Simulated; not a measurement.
# BeTe5: one candidate of a structure search, part 2 of 4

Where does this trial cell of BeTe5 go when cell and atoms are let free?

DFT PBE, scalar-relativistic, plane waves, PAW. Earlier steps stand in the parts before.

### 3 A loose first relaxation

File input.yaml:

```yaml
crystal:
  lattice:
    - [3.55970746, 0.0, 0.0]
    - [0.0, 3.55970746, 0.0]
    - [0.0, 0.0, 15.07880619]
  atoms:
    - { symbol: Be, position: [0.5, 0.5, 0.0] }
    - { symbol: Te, position: [0.5, 0.5, 0.33448228] }
    - { symbol: Te, position: [0.5, 0.5, 0.66551772] }
    - { symbol: Te, position: [0.0, 0.0, 0.1759868] }
    - { symbol: Te, position: [0.0, 0.0, 0.8240132] }
    - { symbol: Te, position: [0.0, 0.0, 0.5] }
basis:
  ecutwfc: 420
kpoints:
  mp_grid: { grid: [6, 6, 1] }
hamiltonian:
  xc: pbe
scf:
  occupations: { method: gaussian, width: 0.1 }
  lower_state_search: "off"
output:
  forces: true
  stress: true
  eigenvalues: true
relax:
  adjacent_minimum: "off"
  f_tol: 0.04
  max_steps: 70
  cell: { stress_tol: 0.4 }
```

On the command line:

```
> dft run input.yaml --threads 1 --pin off --max-ram 2560MiB --backend cpu --events-out ev --progress --plain --runs-dir out
```

The log of the run:

```text
Warning: RAYON_NUM_THREADS=1 ignored (pool sized by the plan → 1); use --threads N
Engine: dft, x86_64-unknown-linux-gnu
Pseudopotentials: kind: paw
Pseudopotential: Be, paw, valence charge 2, recommended cutoff 420 eV (normal), Be.paw
Pseudopotential: Te, paw, valence charge 16, recommended cutoff 420 eV (normal), Te.paw
Functional definition: PBE
  parameter kappa = 0.804
  parameter beta = 0.06672455060314922
  exchange = pbe_x(kappa = kappa, mu = beta*pi^2/3)
  correlation = pbe_c(beta = beta)
Crystal: 6 atoms, lattice volume = 191.071 Å³
Basis set: ecut = 420 eV, 3703 PW (Γ), exchange–correlation on 48×48×216 points (8 copies of the dense FFT grid, shifted against one another)
Bands: 50, of which v1, the nominal top of the filled ones, is band 41 counted from 1 (40 counted from 0)
Symmetry: 16 space group operations
Space group: P4/mmm (ITA 123), of the structure as read, at distance tolerance 5.8e-5 Å
k-points: 10 of 36
Non-local potential: Be, projectors of the file, l = 0: 2, l = 1: 2, l = 2: 1
Non-local potential: Te, projectors of the file, l = 0: 2, l = 1: 2, l = 2: 2, l = 3: 2
PAW form: soft (Blöchl's): semilocal exchange-correlation on the pseudo side does not see the compensation charge
PAW one-centre angular grid: Be, 110 points (default); XC on 64 Gauss nodes
PAW one-centre angular grid: Te, 590 points (default); XC on 64 Gauss nodes
Initial density: superposition of atomic densities (neutral atoms: chi_scale 0, normalization atom), corrected by the library's trained network
Initial wavefunctions: pseudopotential atomic-orbital guess
Functional: x = pbe(κ = 0.804, μ = 0.2195149727645171), c = pbe(β = 0.06672455060314922)
SCF iter   1: F=—  HF=-34987.562826 eV  |F-HF|=—  |Δ(HF+E_count)|=         —  Δρ=7.85e-3  dr2=3.55e0  ethr=1.77e-3  ⟨swp⟩=10.1  Hψ=2111  notcnv=0
preconditioner: auto → Kerker (q_TF=auto, 2.370 Å⁻¹)  [metal: Δε(μ)=0.053 eV  Ē_g=7.290 eV  σ=0.100 eV  W_gap=0.29  n_scr=38 (ndim 8)  ℏωp=15.2 eV  f_vac=0.000  D(μ)=5.75/eV (n_scr^D=38)]
SCF iter   2: F=—  HF=-34987.467867 eV  |F-HF|=—  |Δ(HF+E_count)|=   9.50e-2  Δρ=2.84e-3  dr2=6.01e-1  ethr=1.77e-3  ⟨swp⟩=1.1  Hψ=581  notcnv=0
preconditioner: auto → Resta (q_TF=auto, 2.370 Å⁻¹)  ε∞=5.4  [insulator: Δε(μ)=0.138 eV  Ē_g=7.245 eV  σ=0.100 eV  W_gap=0.53  n_scr=38 (ndim 8)  ℏωp=15.2 eV  f_vac=0.000  D(μ)=6.81/eV (n_scr^D=60)  ε∞_Penn≈5.4]
SCF iter   3: F=—  HF=-34987.450637 eV  |F-HF|=—  |Δ(HF+E_count)|=   1.72e-2  Δρ=2.01e-3  dr2=7.24e-2  ethr=7.33e-4  ⟨swp⟩=1.5  Hψ=490  notcnv=0  defer=6
SCF iter   4: F=—  HF=-34987.448404 eV  |F-HF|=—  |Δ(HF+E_count)|=   2.23e-3  Δρ=6.40e-4  dr2=2.85e-3  ethr=8.83e-5  ⟨swp⟩=1.0  Hψ=485  notcnv=0  defer=6
SCF iter   5: F=—  HF=-34987.448268 eV  |F-HF|=—  |Δ(HF+E_count)|=   1.36e-4  Δρ=1.33e-4  dr2=5.35e-5  ethr=3.48e-6  ⟨swp⟩=2.0  Hψ=534  notcnv=0  defer=6
SCF iter   6: F=—  HF=-34987.448243 eV  |F-HF|=—  |Δ(HF+E_count)|=   2.45e-5  Δρ=4.49e-5  dr2=1.69e-5  ethr=6.52e-8  ⟨swp⟩=2.2  Hψ=660  notcnv=0  defer=6
SCF iter   7: F=—  HF=-34987.448244 eV  |F-HF|=—  |Δ(HF+E_count)|=   1.04e-6  Δρ=1.30e-5  dr2=2.86e-6  ethr=2.06e-8  ⟨swp⟩=1.3  Hψ=488  notcnv=0  defer=6
SCF iter   8: F=—  HF=-34987.448245 eV  |F-HF|=—  |Δ(HF+E_count)|=   8.11e-8  Δρ=2.92e-6  dr2=1.06e-7  ethr=3.49e-9  ⟨swp⟩=1.1  Hψ=486  notcnv=0  defer=6
SCF iter   9: F=-34987.448245 eV  HF=-34987.448245 eV  |F-HF|=7.36e-9  |Δ(HF+E_count)|=   3.24e-9  Δρ=7.95e-7  dr2=8.74e-9  ethr=1.22e-10  ⟨swp⟩=9.2  Hψ=1784  notcnv=0
SCF 1 converged in 9 iterations: F = -34987.448245 eV  dr2 = 8.74e-9
relax step   1: F+E_penalty+E_count = -34987.44824454 eV  Δ(F+E_penalty+E_count) = +0.000e0 eV  max|allowed force component| = 2.286e-1 eV/Å  Δτ_max = 0.0000 Å  P = -5.424 GPa  Ω = 191.071 Å³  (9 SCF iters, dr2 threshold 1.00e-7 eV, accepted)
Crystal: 6 atoms, lattice volume = 173.783 Å³
Basis set: ecut = 420 eV, 3379 PW (Γ), exchange–correlation on 48×48×216 points (8 copies of the dense FFT grid, shifted against one another)
Initial density: handed on by an earlier stage of this run
Initial wavefunctions: those handed on with the density
iter 1 solved again at ethr=2.80e-4 eV; its pass at ethr=3.10e-3 eV (dr2=2.30e-1 eV) is discarded
SCF iter   1: F=—  HF=-34988.074933 eV  |F-HF|=—  |Δ(HF+E_count)|=         —  Δρ=2.39e-3  dr2=2.30e-1  ethr=2.80e-4  ⟨swp⟩=1.6  Hψ=2359  notcnv=0
preconditioner: auto → Kerker (q_TF=auto, 2.407 Å⁻¹)  [metal: Δε(μ)=0.089 eV  Ē_g=7.539 eV  σ=0.100 eV  W_gap=0.41  n_scr=38 (ndim 8)  ℏωp=15.9 eV  f_vac=0.000  D(μ)=4.64/eV (n_scr^D=30)]
SCF iter   2: F=—  HF=-34988.067577 eV  |F-HF|=—  |Δ(HF+E_count)|=   7.36e-3  Δρ=1.13e-3  dr2=4.75e-2  ethr=2.80e-4  ⟨swp⟩=1.1  Hψ=501  notcnv=0
SCF iter   3: F=—  HF=-34988.065706 eV  |F-HF|=—  |Δ(HF+E_count)|=   1.87e-3  Δρ=4.78e-4  dr2=2.69e-3  ethr=5.79e-5  ⟨swp⟩=1.0  Hψ=500  notcnv=0
SCF iter   4: F=—  HF=-34988.065593 eV  |F-HF|=—  |Δ(HF+E_count)|=   1.13e-4  Δρ=1.77e-4  dr2=1.15e-4  ethr=3.28e-6  ⟨swp⟩=2.0  Hψ=600  notcnv=0
SCF iter   5: F=—  HF=-34988.065474 eV  |F-HF|=—  |Δ(HF+E_count)|=   1.20e-4  Δρ=7.32e-5  dr2=2.07e-5  ethr=1.40e-7  ⟨swp⟩=2.7  Hψ=796  notcnv=0
SCF iter   6: F=—  HF=-34988.065473 eV  |F-HF|=—  |Δ(HF+E_count)|=   7.72e-7  Δρ=2.12e-5  dr2=2.49e-6  ethr=2.53e-8  ⟨swp⟩=2.0  Hψ=555  notcnv=0
SCF iter   7: F=-34988.065473 eV  HF=-34988.065473 eV  |F-HF|=2.28e-7  |Δ(HF+E_count)|=   8.21e-8  Δρ=8.85e-6  dr2=4.24e-7  ethr=7.32e-10  ⟨swp⟩=8.0  Hψ=2078  notcnv=0
SCF 2 converged in 7 iterations: F = -34988.065473 eV  dr2 = 4.24e-7
relax step   2: F+E_penalty+E_count = -34988.06547260 eV  Δ(F+E_penalty+E_count) = -6.172e-1 eV  max|allowed force component| = 5.077e-1 eV/Å  Δτ_max = 0.0642 Å  P = -3.140 GPa  Ω = 173.783 Å³  energy of the carried Pulay correction = +2.480e-3 eV  (7 SCF iters, dr2 threshold 6.00e-7 eV, accepted)
Crystal: 6 atoms, lattice volume = 161.639 Å³
Basis set: ecut = 420 eV, 3161 PW (Γ), exchange–correlation on 48×48×216 points (8 copies of the dense FFT grid, shifted against one another)
iter 1 solved again at ethr=2.05e-4 eV; its pass at ethr=3.10e-3 eV (dr2=1.68e-1 eV) is discarded
SCF iter   1: F=—  HF=-34988.650481 eV  |F-HF|=—  |Δ(HF+E_count)|=         —  Δρ=2.99e-3  dr2=1.73e-1  ethr=2.05e-4  ⟨swp⟩=1.9  Hψ=2422  notcnv=0
preconditioner: auto → Kerker (q_TF=auto, 2.437 Å⁻¹)  [metal: Δε(μ)=0.060 eV  Ē_g=7.859 eV  σ=0.100 eV  W_gap=0.33  n_scr=38 (ndim 8)  ℏωp=16.5 eV  f_vac=0.000  D(μ)=6.87/eV (n_scr^D=68)]
SCF iter   2: F=—  HF=-34988.644207 eV  |F-HF|=—  |Δ(HF+E_count)|=   6.27e-3  Δρ=1.58e-3  dr2=4.12e-2  ethr=2.05e-4  ⟨swp⟩=1.0  Hψ=500  notcnv=0
SCF iter   3: F=—  HF=-34988.642489 eV  |F-HF|=—  |Δ(HF+E_count)|=   1.72e-3  Δρ=4.79e-4  dr2=2.30e-3  ethr=5.02e-5  ⟨swp⟩=1.0  Hψ=500  notcnv=0
SCF iter   4: F=—  HF=-34988.642413 eV  |F-HF|=—  |Δ(HF+E_count)|=   7.69e-5  Δρ=1.66e-4  dr2=1.21e-4  ethr=2.81e-6  ⟨swp⟩=1.8  Hψ=564  notcnv=0
SCF iter   5: F=—  HF=-34988.642320 eV  |F-HF|=—  |Δ(HF+E_count)|=   9.29e-5  Δρ=4.93e-5  dr2=1.24e-5  ethr=1.48e-7  ⟨swp⟩=2.0  Hψ=643  notcnv=0
SCF iter   6: F=—  HF=-34988.642320 eV  |F-HF|=—  |Δ(HF+E_count)|=   6.51e-8  Δρ=1.37e-5  dr2=7.20e-7  ethr=1.52e-8  ⟨swp⟩=1.7  Hψ=556  notcnv=0
SCF iter   7: F=-34988.642319 eV  HF=-34988.642319 eV  |F-HF|=4.91e-8  |Δ(HF+E_count)|=   2.41e-8  Δρ=5.03e-6  dr2=1.03e-7  ethr=7.32e-10  ⟨swp⟩=7.0  Hψ=1976  notcnv=0
SCF 3 converged in 7 iterations: F = -34988.642319 eV  dr2 = 1.03e-7
relax step   3: F+E_penalty+E_count = -34988.64231944 eV  Δ(F+E_penalty+E_count) = -5.768e-1 eV  max|allowed force component| = 1.062e0 eV/Å  Δτ_max = 0.1543 Å  P = -1.357 GPa  Ω = 161.639 Å³  energy of the carried Pulay correction = +4.369e-3 eV  (7 SCF iters, dr2 threshold 6.00e-7 eV, accepted)
[... from here on, the SCF cycles and remarks between the steps are left out ...]
relax step   4: F+E_penalty+E_count = -34989.24109864 eV  Δ(F+E_penalty+E_count) = -5.988e-1 eV  max|allowed force component| = 1.102e0 eV/Å  Δτ_max = 0.1949 Å  P = -0.146 GPa  Ω = 153.521 Å³  energy of the carried Pulay correction = +5.705e-3 eV  (6 SCF iters, dr2 threshold 6.00e-7 eV, accepted)
relax step   5: F+E_penalty+E_count = -34989.66041067 eV  Δ(F+E_penalty+E_count) = -4.193e-1 eV  max|allowed force component| = 1.006e0 eV/Å  Δτ_max = 0.1950 Å  P = +0.279 GPa  Ω = 150.518 Å³  energy of the carried Pulay correction = +6.216e-3 eV  (7 SCF iters, dr2 threshold 6.00e-7 eV, accepted)
relax step   6: F+E_penalty+E_count = -34989.97539902 eV  Δ(F+E_penalty+E_count) = -3.150e-1 eV  max|allowed force component| = 3.722e-1 eV/Å  Δτ_max = 0.1978 Å  P = +1.006 GPa  Ω = 149.274 Å³  energy of the carried Pulay correction = +6.430e-3 eV  (7 SCF iters, dr2 threshold 6.00e-7 eV, accepted)
relax step   7: F+E_penalty+E_count = -34990.05775545 eV  Δ(F+E_penalty+E_count) = -8.236e-2 eV  max|allowed force component| = 3.355e-1 eV/Å  Δτ_max = 0.1542 Å  P = +1.398 GPa  Ω = 152.696 Å³  energy of the carried Pulay correction = +5.845e-3 eV  (7 SCF iters, dr2 threshold 6.00e-7 eV, accepted)
relax step   8: F+E_penalty+E_count = -34990.13242006 eV  Δ(F+E_penalty+E_count) = -7.466e-2 eV  max|allowed force component| = 5.130e-1 eV/Å  Δτ_max = 0.1949 Å  P = +0.815 GPa  Ω = 159.784 Å³  energy of the carried Pulay correction = +4.669e-3 eV  (7 SCF iters, dr2 threshold 6.00e-7 eV, accepted)
relax step   9: F+E_penalty+E_count = -34990.13034787 eV  Δ(F+E_penalty+E_count) = +2.072e-3 eV  max|allowed force component| = 3.940e-1 eV/Å  Δτ_max = 0.0823 Å  P = -1.571 GPa  Ω = 163.427 Å³  energy of the carried Pulay correction = +4.082e-3 eV  (6 SCF iters, dr2 threshold 6.00e-7 eV, rejected (line search))
relax step  10: F+E_penalty+E_count = -34990.15856900 eV  Δ(F+E_penalty+E_count) = -2.615e-2 eV  max|allowed force component| = 1.078e-1 eV/Å  Δτ_max = 0.0411 Å  P = -0.043 GPa  Ω = 160.201 Å³  energy of the carried Pulay correction = +4.601e-3 eV  (7 SCF iters, accepted)
relax step  11: F+E_penalty+E_count = -34990.16055760 eV  Δ(F+E_penalty+E_count) = -1.989e-3 eV  max|allowed force component| = 1.047e-2 eV/Å  Δτ_max = 0.0178 Å  P = -0.035 GPa  Ω = 159.529 Å³  energy of the carried Pulay correction = +4.710e-3 eV  (6 SCF iters, dr2 threshold 6.00e-7 eV, accepted)
Basis set: ecut = 420 eV, 3079 PW (Γ), exchange–correlation on 48×48×180 points (8 copies of the dense FFT grid, shifted against one another)
Initial wavefunctions: pseudopotential atomic-orbital guess (no wavefunctions were taken with the density)
iter 1 solved again at ethr=1.73e-6 eV; its pass at ethr=3.10e-3 eV (dr2=1.42e-3 eV) is discarded
SCF iter   1: F=—  HF=-34990.157312 eV  |F-HF|=—  |Δ(HF+E_count)|=         —  Δρ=1.18e-4  dr2=3.05e-6  ethr=1.73e-6  ⟨swp⟩=3.0  Hψ=3119  notcnv=0
eigensolver tolerance schedule: the retry pair's looser diagonalisation over-reported the residual by 463.40 of it (diagonalisation noise at 0.35 of the residual, at the tolerance the schedule requests for it); recorded, not acted on — ethr = c·dr2/N_el stays at c = 1.0e-1
preconditioner: auto → Resta (q_TF=auto, 2.442 Å⁻¹)  ε∞=5.1  [insulator: Δε(μ)=0.185 eV  Ē_g=8.251 eV  σ=0.100 eV  W_gap=0.71  n_scr=36 (ndim 8)  ℏωp=16.6 eV  f_vac=0.000  D(μ)=2.19/eV (n_scr^D=6)  ε∞_Penn≈5.1]
SCF iter   2: F=—  HF=-34990.157252 eV  |F-HF|=—  |Δ(HF+E_count)|=   6.00e-5  Δρ=5.88e-5  dr2=7.67e-7  ethr=3.72e-9  ⟨swp⟩=2.1  Hψ=910  notcnv=0
SCF iter   3: F=—  HF=-34990.157254 eV  |F-HF|=—  |Δ(HF+E_count)|=   2.25e-6  Δρ=1.42e-5  dr2=6.46e-8  ethr=9.35e-10  ⟨swp⟩=2.5  Hψ=875  notcnv=0
iter 4 did not close the SCF: its close was put off for the readings that it lacked (scf_convergence_deferred on its scf_iter line)
SCF iter   4: F=-34990.157254 eV  HF=-34990.157254 eV  |F-HF|=7.06e-10  |Δ(HF+E_count)|=   1.25e-7  Δρ=1.13e-6  dr2=1.36e-9  ethr=7.88e-11  ⟨swp⟩=2.0  Hψ=660  notcnv=0
iter 5 did not close the SCF: its close was put off for the readings that it lacked (scf_convergence_deferred on its scf_iter line)
SCF iter   5: F=-34990.157254 eV  HF=-34990.157254 eV  |F-HF|=1.46e-11  |Δ(HF+E_count)|=  1.82e-10  Δρ=3.34e-7  dr2=1.11e-10  ethr=1.66e-12  ⟨swp⟩=2.0  Hψ=878  notcnv=0
SCF iter   6: F=-34990.157254 eV  HF=-34990.157254 eV  |F-HF|=0.00e0  |Δ(HF+E_count)|=  7.28e-12  Δρ=5.18e-8  dr2=5.60e-12  ethr=1.00e-12  ⟨swp⟩=4.3  Hψ=1680  notcnv=0
SCF 12 converged in 6 iterations: F = -34990.157254 eV  dr2 = 5.60e-12
relax step  12: F+E_penalty+E_count = -34990.15725443 eV  Δ(F+E_penalty+E_count) = +3.303e-3 eV  max|allowed force component| = 1.071e-2 eV/Å  Δτ_max = 0.0000 Å  P = -0.043 GPa  Ω = 159.529 Å³  stress off target by 5.82e-2 GPa  SCF on the basis re-selected at this cell (its energy is not comparable with the rows above)  (6 SCF iters)
basis re-selected at this cell: Δ(F+E_penalty+E_count) = +3.303e-3 eV, ΔP = -0.008 GPa vs the last step (what re-selecting the basis moved, of the pressure what is left beyond the Pulay correction that the steps carried, after the strain that the cell walked since its last selection, with what the two solves' SCF thresholds leave and, on support functions, any second-order correction that the steps lacked; it is no measure of the basis error at this ecutwfc). The dense FFT grid was sized anew with the basis: this SCF ran on 24×24×90 points, the steps before it on 24×24×108, so part of this shift can come from that change (see relax.cell in the input reference). This SCF's stress stands 5.82e-2 GPa from its target on what of the cell is left free (relax.cell.stress_tol is 4.00e-1 GPa) and its largest allowed force component is 1.07e-2 eV/Å (relax.f_tol is 4.00e-2 eV/Å): within both
SCF converged after 6 iterations
Free energy (F): -34990.157254 eV
Harris-Foulkes:  -34990.157254 eV  (|F-HF|=0.00e0)
Internal energy: -34990.146284 eV  (E = F + TS)
E sigma→0 (E₀):  -34990.151769 eV
Entropy (-TS):   -0.010970 eV (-1.828 meV/atom)
Fermi energy:    10.266764 eV
--- Per-component energies (eV) ---
  E_band       = -1193.512871
  E_kinetic    = 917.342892
  E_local      = -6037.682165  (includes V_loc(G=0)·N_el)
  E_nonlocal   = -1548.514602
  E_hartree    = 3956.012546
  E_xc         = -639.094029
  E_vxc        = -538.720370  (∫ρ·V_xc dr)
  E_paw        = -23369.058181  (= ΣΔE_a)
  E_vpaw       = -1897.962589  (= ΣTr[D̂ρ^β])
  E_aug_tail   = -0.000955  (compensation charges beyond the density's cutoff)
  E_ewald      = -8269.151790
  E_smearing   = -0.010970  (= −TS)
  E_closure    = 0.000000  (closes the sum)
  Σ components = -34990.157254   (vs F -34990.157254, Δ=0.00e0)
--- Forces (eV/Å), atoms counted from 1 ---
  atom   1  Be     0.00000000     0.00000000     0.00000000
  atom   2  Te     0.00000000     0.00000000    -0.01070976
  atom   3  Te     0.00000000     0.00000000     0.01070976
  atom   4  Te     0.00000000     0.00000000     0.00023360
  atom   5  Te     0.00000000     0.00000000    -0.00023360
  atom   6  Te     0.00000000     0.00000000     0.00000000
  max |Σ_I F_I| component: 3.08e-33 eV/Å
--- Stress (GPa, compression-positive) ---
       -0.058182       0.000000       0.000000
        0.000000      -0.058182       0.000000
        0.000000       0.000000      -0.014078
  P = ⅓ Tr σ = -0.0435 GPa (-0.435 kbar)
--- Band table (eV; the first three rows and the last of 10) ---
  k-point 0: bands = ["-27.2429", "-27.1662", "-27.1662", "-27.1497", "-27.1389", "-27.1389", "-27.1037", "-27.0967", "-27.0856", "-27.0856", "-27.0781", "-27.0729", "-27.0699", "-27.0519", "-27.0493", "-26.6757", "-26.6754", "-26.6724", "-26.6716", "-26.6636", "-26.6636", "-26.6622", "-26.6622", "-26.6577", "-26.6572", "-3.6111", "-3.2718", "-2.0194", "-1.0298", "0.3852", "5.0327", "6.3445", "8.6770", "8.6770", "9.0287", "9.0287", "9.3582", "9.8003", "10.4735", "10.4735", "11.3763", "11.3763", "11.4662", "12.2470", "12.8706", "12.8706", "14.2589", "14.5425", "14.5919", "14.6069"]
  k-point 1: bands = ["-27.2416", "-27.1676", "-27.1660", "-27.1485", "-27.1400", "-27.1388", "-27.1008", "-27.0946", "-27.0867", "-27.0855", "-27.0794", "-27.0691", "-27.0663", "-27.0531", "-27.0505", "-26.6736", "-26.6734", "-26.6694", "-26.6690", "-26.6649", "-26.6637", "-26.6632", "-26.6624", "-26.6585", "-26.6585", "-3.3294", "-3.0265", "-1.7602", "-0.8218", "0.4134", "5.0577", "6.4759", "6.7301", "7.2562", "8.2481", "8.9675", "9.0897", "9.3148", "9.8223", "10.7008", "10.9721", "11.5385", "11.6079", "12.4697", "12.7172", "12.8193", "14.6036", "15.0940", "15.2708", "15.8314"]
  k-point 2: bands = ["-27.2393", "-27.1703", "-27.1658", "-27.1462", "-27.1422", "-27.1387", "-27.0987", "-27.0888", "-27.0865", "-27.0853", "-27.0821", "-27.0616", "-27.0587", "-27.0555", "-27.0529", "-26.6732", "-26.6726", "-26.6673", "-26.6668", "-26.6629", "-26.6625", "-26.6609", "-26.6603", "-26.6602", "-26.6599", "-2.6382", "-2.2974", "-1.0729", "-0.3691", "0.0894", "4.4335", "4.8452", "5.5124", "6.3501", "6.6385", "8.0117", "8.3135", "9.7501", "10.1086", "11.1668", "11.2635", "11.2731", "11.8519", "11.9692", "12.3743", "12.8672", "13.7363", "14.4206", "15.5636", "15.6404"]
  k-point 9: bands = ["-27.2331", "-27.1713", "-27.1713", "-27.1430", "-27.1430", "-27.1392", "-27.0911", "-27.0911", "-27.0881", "-27.0865", "-27.0741", "-27.0622", "-27.0593", "-27.0431", "-27.0409", "-26.6682", "-26.6682", "-26.6674", "-26.6671", "-26.6659", "-26.6659", "-26.6622", "-26.6615", "-26.6465", "-26.6465", "-1.0916", "0.0303", "0.4062", "0.6058", "0.8129", "4.7099", "4.7099", "5.0566", "5.0566", "6.5129", "6.5129", "7.1328", "7.6303", "7.6303", "8.0239", "8.2730", "8.8760", "9.3549", "9.3549", "9.4085", "11.5458", "11.6007", "13.3432", "13.3432", "14.7195"]
--- Relaxed structure (11 steps of the walk, 10 accepted, 1 SCFs on fresh bases) ---
  F+E_penalty+E_count = -34990.15725443 eV   max|allowed force component| = 1.071e-2 eV/Å   (the final SCF, on the basis selected at the relaxed cell)
  cell:  # Å, volume = 159.5286 Å³
    - [3.5216740616303217, -5.95149774176203e-35, 0.0]
    - [-5.95149774176203e-35, 3.5216740616303217, 0.0]
    - [0.0, 0.0, 12.862940325553062]
  atoms:
    - { symbol: Be, position: [0.5, 0.5, 3.834794023962024e-20] }
    - { symbol: Te, position: [0.5, 0.5, 0.3371500440065077] }
    - { symbol: Te, position: [0.5, 0.5, 0.6628499559934924] }
    - { symbol: Te, position: [2.9698861809153624e-34, -7.608318983309237e-36, 0.11218822392156574] }
    - { symbol: Te, position: [1.684925641512025e-34, 6.868621304376397e-37, 0.8878117760784344] }
    - { symbol: Te, position: [-4.6653789321264277e-35, 5.262420630122221e-35, 0.5] }
```

It took 2.3 min on 1 thread of Intel Xeon at 2.50GHz (Skylake/Cascade Lake), shared host; peak memory 0.47 GiB.

The steps of the relaxation:

| step | energy from step 1 (eV/cell) | largest force component (eV/Å) | pressure (GPa) | volume (Å³) |
| --- | --- | --- | --- | --- |
| 1 | 0.0000 | 0.2286 | -5.42 | 191.07 |
| 2 | -0.6172 | 0.5077 | -3.14 | 173.78 |
| 3 | -1.1941 | 1.0620 | -1.36 | 161.64 |
| 4 | -1.7929 | 1.1023 | -0.15 | 153.52 |
| 5 | -2.2122 | 1.0063 | 0.28 | 150.52 |
| 6 | -2.5272 | 0.3722 | 1.01 | 149.27 |
| 7 | -2.6095 | 0.3355 | 1.40 | 152.70 |
| 8 | -2.6842 | 0.5130 | 0.82 | 159.78 |
| 9 | -2.6821 | 0.3940 | -1.57 | 163.43 |
| 10 | -2.7103 | 0.1078 | -0.04 | 160.20 |
| 11 | -2.7123 | 0.0105 | -0.04 | 159.53 |
| 12 | -2.7090 | 0.0107 | -0.04 | 159.53 |

Step 1 is the start. Step 12 repeats the geometry before it on a plane-wave basis chosen anew for that cell, so its energy need not be comparable with the rows above. Step 9 was tried and not accepted.

|  | before | after | change |
| --- | --- | --- | --- |
| a (Å) | 3.560 | 3.522 | -1.1 % |
| b (Å) | 3.560 | 3.522 | -1.1 % |
| c (Å) | 15.079 | 12.863 | -14.7 % |
| volume (Å³/atom) | 31.85 | 26.59 | -16.5 % |
| shortest distance (Å) | 3.471 | 2.878 | -17.1 % |
| space group (0.01 Å) | P4/mmm | P4/mmm | same |

Forces and stress were held to the start's 16 operations: a distortion of lower symmetry was not tested.

[end of part 2 of 4]
